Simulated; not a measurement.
**Ti2O: freezing in a mode**

The task, for Ti2O: freeze in mode 4 at growing amplitude.

Program: an electronic-structure code. Level of theory: DFT r2SCAN+U, scalar-relativistic, plane waves, PAW. These are calculated values, not measurements.

3 further runs of the same task are left out: 1 that didn't finish, 2 set aside as unsound or not needed.

### Step 1. The structure to begin with

The structure is trigonal, space group P-3m1 (No. 164). The conventional cell has a = 2.969 Å, b = 2.969 Å, c = 4.889 Å, α = 90.00°, β = 90.00°, γ = 120.00°. Ti (site symmetry 3m) has 3 O at 2.17 Å as nearest neighbours. Around O (site symmetry -3m) lie 6 Ti at 2.17 Å.

Structure file:

```xyz
3
Lattice="2.9688 0.0000 0.0000 -1.4844 2.5711 0.0000 0.0000 0.0000 4.8887" Properties=species:S:1:pos:R:3 pbc="T T T"
Ti    1.4844    0.8570    1.3237
Ti    0.0000    1.7140    3.5651
O     0.0000    0.0000    0.0000
```

This cell was relaxed beforehand with the same method: volume 12.44 Å³/atom, gap on the mesh none (metal).

### Step 2. Zero of energy

Reference values: F = -5572.6985 eV; pressure 0.03 GPa; largest force 0.011 eV/Å; gap on the mesh none (metal). It was computed beforehand with the settings of the runs below.

### Step 3. Next: freezing in a mode

Mode 4 of the phonon run on this cell, counted from the lowest, is frozen in: each atom moves by x times its row below, so x is the largest displacement.

```
atom     ux      uy     uz
 Ti1  0.000   1.000  0.000
 Ti2  0.000  -1.000  0.000
  O3  0.000   0.000  0.000
```

### Step 4. At x = -0.200 Å

input.yaml reads:

```yaml
crystal:
  lattice:
    - [2.9688146624, 0.0, 0.0]
    - [-1.4844073312, 2.5710689168, 0.0]
    - [0.0, 0.0, 4.8887404327]
  atoms:
    - { symbol: Ti, position: [0.6277723378, 0.2555446756, 0.2707615662] }
    - { symbol: Ti, position: [0.3722276622, 0.7444553244, 0.7292384338] }
    - { symbol: O, position: [0.0, 0.0, 0.0] }
basis:
  ecutwfc: 500
kpoints:
  mp_grid: { grid: [18, 18, 10] }
hamiltonian:
  xc: r2scan
  hubbard: { sites: [{ species: Ti, l: d, u_eff: 4.0 }] }
scf:
  occupations: { method: gaussian, width: 0.15 }
output:
  forces: true
  stress: true
  eigenvalues: true
  write_density: true
  write_potential: true
  elf: true
  volumetric_format: npy
```

Launch:

```console
$ dft run input.yaml --threads 2 --pin off --max-ram 5120MiB --backend cpu --events-out ev --progress --plain --runs-dir out
```

The log of the run, shortened:

```text
Warning: RAYON_NUM_THREADS=2 ignored (pool sized by the plan → 2); use --threads N
Ti: projections on atomic orbitals take those of the free atom [Ne] 3s2 3p6 3d2 4s2, of charge +0.00 (hamiltonian.pseudopotentials.projection_atoms); the dataset's partial waves leave at most 4.1e-7 of an orbital's norm unspanned inside its sphere
O: projections on atomic orbitals take those of the free atom [He] 2s2 2p4, of charge +0.00 (hamiltonian.pseudopotentials.projection_atoms); the dataset's partial waves leave at most 1.9e-8 of an orbital's norm unspanned inside its sphere
[...]
Pseudopotentials: kind: paw
Pseudopotential: Ti, paw, valence charge 12, recommended cutoff 500 eV (meta_gga), Ti.paw
Pseudopotential: O, paw, valence charge 6, recommended cutoff 500 eV (meta_gga), O.paw
Functional definition: r2SCAN
[...]
Crystal: 3 atoms, lattice volume = 37.316 Å³
Basis set: ecut = 500 eV, 965 PW (Γ), exchange–correlation on 96×96×144 points (64 copies of the dense FFT grid, shifted against one another)
Bands: 19, of which v1, the nominal top of the filled ones, is band 15 counted from 1 (14 counted from 0)
Symmetry: 4 space group operations
Space group: C2/m (ITA 12), of the structure as read, at distance tolerance 3.3e-5 Å
k-points: 866 of 3240
[...]
SCF iter   1: F=—  HF=-5574.645566 eV  |F-HF|=—  |Δ(HF+E_count)|=         —  Δρ=1.21e-1  dr2=1.23e1  dr2_τ=9.79e-2  ethr=3.10e-3  ⟨swp⟩=4.3  Hψ=62679  notcnv=0
[...]
SCF iter  11: F=-5572.464512 eV  HF=-5572.464511 eV  |F-HF|=7.14e-8  |Δ(HF+E_count)|=   2.69e-7  Δρ=1.69e-5  dr2=4.25e-8  dr2_τ=3.51e-9  ethr=3.33e-10  ⟨swp⟩=11.2  Hψ=115441  notcnv=0
[...]
SCF converged after 11 iterations
Free energy (F): -5572.464512 eV
[...]
E sigma→0 (E₀):  -5572.456976 eV
Entropy (-TS):   -0.015071 eV (-5.024 meV/atom)
Fermi energy:    15.481293 eV
[...]
--- Forces (eV/Å), atoms counted from 1 ---
  atom   1  Ti     0.00000000     1.20347358    -0.24574373
  atom   2  Ti     0.00000000    -1.20347358     0.24574373
  atom   3  O      0.00000000     0.00000000     0.00000000
[...]
--- Stress (GPa, compression-positive) ---
       -2.185645       0.000000       0.000000
        0.000000       6.567710      -1.550665
        0.000000      -1.550608       4.774297
  P = ⅓ Tr σ = 3.0521 GPa (30.521 kbar)
--- Band table (eV; the first three rows and the last of 866) ---
  k-point 0: bands = ["-45.0005", "-44.8603", "-20.5231", "-19.9846", "-19.9075", "-19.8938", "-19.8752", "-19.7382", "-7.0383", "7.3598", "8.9924", "9.5066", "10.7421", "14.7928", "15.0222", "16.0057", "16.4084", "16.6243", "17.0498"]
[...]
Occupation matrices written to <dir>
```

Run time: 32 s. Hardware: 2 threads of Intel Xeon 6975P-C (Granite Rapids), shared host; peak memory 1.6 GiB.

Axes a, b and c in the maps are those of this run's conventional cell (a, b, c = 5.142, 2.969, 4.889 Å).

Density in a lattice plane of the grid's cell (edges 5.14 and 4.89 Å, at 0.000 of the third edge), which holds Ti and O.

Ten even steps from '0' (0.11 e/Å³) to '9' (9.96 e/Å³):
```
653100000000000000000135
321000000100000000000012
100000013331000000000000
000000147764100000000000
000000369996200000000000
000000268985200000000000
000000136763100000000000
000000012321000000000000
000000000000000000000000
000000000000000000000000
000000000000000000000000
000000000000012321000000
000000000000136763100000
000000000000258986200000
000000000000269996300000
000000000000146774100000
100000000000013331000000
321000000000000100000012
653100000000000000000135
764100000000000000000146
```
Columns run along the first of these edges and rows up along the second, over one cell in 24 and 20 even steps from the bottom left corner. Atoms in the plane (fractional): Ti at (0.63, 0.27), Ti at (0.37, 0.73), O at (0.00, 0.00).

ELF in the same plane.

Ten even steps from ' ' (0.01) to '@' (0.83):
```
++##@@@@##--..  ......      ..........==##@@@@##
@@@@@@%%==....--++++==::      ........--**%%@@@@
@@%%##++....--**##%%##++::    ..::--::::--++##%%
++++==..  ::**##++==**##++....--++++==::::::==++
::::..  ..--##**..  ::**##--::==##%%**==::....::
::::::....--****::  ::****----**@@@@%%**--::....
======::..::++****++****==::==##@@@@@@##++------
******==::..::++####**==::::++%%@@@@%%##**++++++
######**==::..::--==--::..--++##########******##
%%%%####**==----------::::::----------==**####%%
####******##########++--..::--==--::..::==**####
**++++++**##%%@@@@%%++::::==**####++::..::==****
==------++##@@@@@@##==::==****++****++::..::====
::....::--**%%@@@@**----****::  ::****--....::::
::::....::==**%%##==::--##**::  ..**##--..  ..::
++++==::::::==++++--....++##**==++##**::  ..==++
@@%%##++--::::--::..    ::++##%%##**--....++##%%
@@@@@@%%**--........      ::==++++--....==%%@@@@
++##@@@@##==..........      ......  ..--##@@@@##
::++%%@@%%==..    ..............    ..==%%@@%%++
```
Columns run along the first of these edges and rows up along the second, over one cell in 24 and 20 even steps from the bottom left corner. Atoms in the plane (fractional): Ti at (0.63, 0.27), Ti at (0.37, 0.73), O at (0.00, 0.00).

Both are smooth fields of the valence electrons: close to the nuclei they are not physical.

Outside the cores ELF peaks at 0.85 between the atoms, 1.7 Å from Ti; 0.83 in the shell around O, 0.6 Å from O.

### Step 5. Point x = 0.150 Å

input.yaml reads:

```yaml
crystal:
  lattice:
    - [2.9688146624, 0.0, 0.0]
    - [-1.4844073312, 2.5710689168, 0.0]
    - [0.0, 0.0, 4.8887404327]
  atoms:
    - { symbol: Ti, position: [0.6958374133, 0.3916748266, 0.2707615662] }
    - { symbol: Ti, position: [0.3041625867, 0.6083251734, 0.7292384338] }
    - { symbol: O, position: [0.0, 0.0, 0.0] }
basis:
  ecutwfc: 500
kpoints:
  mp_grid: { grid: [18, 18, 10] }
hamiltonian:
  xc: r2scan
  hubbard: { sites: [{ species: Ti, l: d, u_eff: 4.0 }] }
scf:
  occupations: { method: gaussian, width: 0.15 }
output:
  forces: true
  stress: true
  eigenvalues: true
```

Launch:

```console
$ dft run input.yaml --threads 2 --pin off --max-ram 5120MiB --backend cpu --events-out ev --progress --plain --runs-dir out
```

The log of the run, shortened:

```text
Warning: RAYON_NUM_THREADS=2 ignored (pool sized by the plan → 2); use --threads N
Ti: projections on atomic orbitals take those of the free atom [Ne] 3s2 3p6 3d2 4s2, of charge +0.00 (hamiltonian.pseudopotentials.projection_atoms); the dataset's partial waves leave at most 4.1e-7 of an orbital's norm unspanned inside its sphere
O: projections on atomic orbitals take those of the free atom [He] 2s2 2p4, of charge +0.00 (hamiltonian.pseudopotentials.projection_atoms); the dataset's partial waves leave at most 1.9e-8 of an orbital's norm unspanned inside its sphere
[...]
Pseudopotentials: kind: paw
Pseudopotential: Ti, paw, valence charge 12, recommended cutoff 500 eV (meta_gga), Ti.paw
Pseudopotential: O, paw, valence charge 6, recommended cutoff 500 eV (meta_gga), O.paw
Functional definition: r2SCAN
[...]
Crystal: 3 atoms, lattice volume = 37.316 Å³
[...]
SCF converged after 13 iterations
Free energy (F): -5572.607977 eV
[...]
E sigma→0 (E₀):  -5572.601762 eV
Entropy (-TS):   -0.012429 eV (-4.143 meV/atom)
Fermi energy:    15.539512 eV
[...]
--- Forces (eV/Å), atoms counted from 1 ---
  atom   1  Ti     0.00000000    -0.57745914    -0.03974541
  atom   2  Ti     0.00000000     0.57745914     0.03974541
  atom   3  O      0.00000000     0.00000000     0.00000000
[...]
--- Stress (GPa, compression-positive) ---
        1.380666       0.000000       0.000000
        0.000000       1.327209      -3.171333
        0.000000      -3.171331       2.563612
  P = ⅓ Tr σ = 1.7572 GPa (17.572 kbar)
--- Band table (eV; the first three rows and the last of 866) ---
  k-point 0: bands = ["-45.0149", "-44.8871", "-20.5400", "-19.9922", "-19.8965", "-19.8918", "-19.8585", "-19.8416", "-7.0466", "7.3806", "9.0479", "9.4183", "10.7455", "14.8527", "15.1188", "16.2274", "16.4661", "16.4984", "17.0164"]
[...]
Occupation matrices written to <dir>
```

Wall time 33 s (2 threads of Intel Xeon 6975P-C (Granite Rapids), shared host); peak memory 1.6 GiB.

### Step 6. Point x = -0.100 Å

Changes to input.yaml since step 5:

```diff
@@ -6,4 +6,4 @@
   atoms:
-    - { symbol: Ti, position: [0.6958374133, 0.3916748266, 0.2707615662] }
-    - { symbol: Ti, position: [0.3041625867, 0.6083251734, 0.7292384338] }
+    - { symbol: Ti, position: [0.6472195022, 0.2944390045, 0.2707615662] }
+    - { symbol: Ti, position: [0.3527804978, 0.7055609955, 0.7292384338] }
     - { symbol: O, position: [0.0, 0.0, 0.0] }
```

Launch:

```console
$ dft run input.yaml --threads 2 --pin off --max-ram 5120MiB --backend cpu --events-out ev --progress --plain --runs-dir out
```

The log of the run, shortened:

```text
Warning: RAYON_NUM_THREADS=2 ignored (pool sized by the plan → 2); use --threads N
Ti: projections on atomic orbitals take those of the free atom [Ne] 3s2 3p6 3d2 4s2, of charge +0.00 (hamiltonian.pseudopotentials.projection_atoms); the dataset's partial waves leave at most 4.1e-7 of an orbital's norm unspanned inside its sphere
O: projections on atomic orbitals take those of the free atom [He] 2s2 2p4, of charge +0.00 (hamiltonian.pseudopotentials.projection_atoms); the dataset's partial waves leave at most 1.9e-8 of an orbital's norm unspanned inside its sphere
[...]
Pseudopotentials: kind: paw
Pseudopotential: Ti, paw, valence charge 12, recommended cutoff 500 eV (meta_gga), Ti.paw
Pseudopotential: O, paw, valence charge 6, recommended cutoff 500 eV (meta_gga), O.paw
Functional definition: r2SCAN
[...]
Crystal: 3 atoms, lattice volume = 37.316 Å³
[...]
SCF converged after 12 iterations
Free energy (F): -5572.643294 eV
[...]
E sigma→0 (E₀):  -5572.636046 eV
Entropy (-TS):   -0.014495 eV (-4.832 meV/atom)
Fermi energy:    15.580777 eV
[...]
--- Forces (eV/Å), atoms counted from 1 ---
  atom   1  Ti     0.00000000     0.57519181    -0.06476807
  atom   2  Ti     0.00000000    -0.57519181     0.06476807
  atom   3  O      0.00000000     0.00000000     0.00000000
[...]
--- Stress (GPa, compression-positive) ---
       -1.574274       0.000000       0.000000
        0.000000       2.602031      -0.356114
        0.000000      -0.356079       1.314698
  P = ⅓ Tr σ = 0.7808 GPa (7.808 kbar)
--- Band table (eV; the first three rows and the last of 866) ---
  k-point 0: bands = ["-45.0379", "-44.9126", "-20.5441", "-19.9957", "-19.9416", "-19.9087", "-19.8937", "-19.8543", "-7.0389", "7.3851", "9.1319", "9.3859", "10.7578", "14.8788", "15.3574", "16.0604", "16.4289", "16.5000", "17.0467"]
[...]
Occupation matrices written to <dir>
```

Wall time 32 s (2 threads of Intel Xeon 6975P-C (Granite Rapids), shared host); peak memory 1.6 GiB.

(Continued in part 2 of 2.)
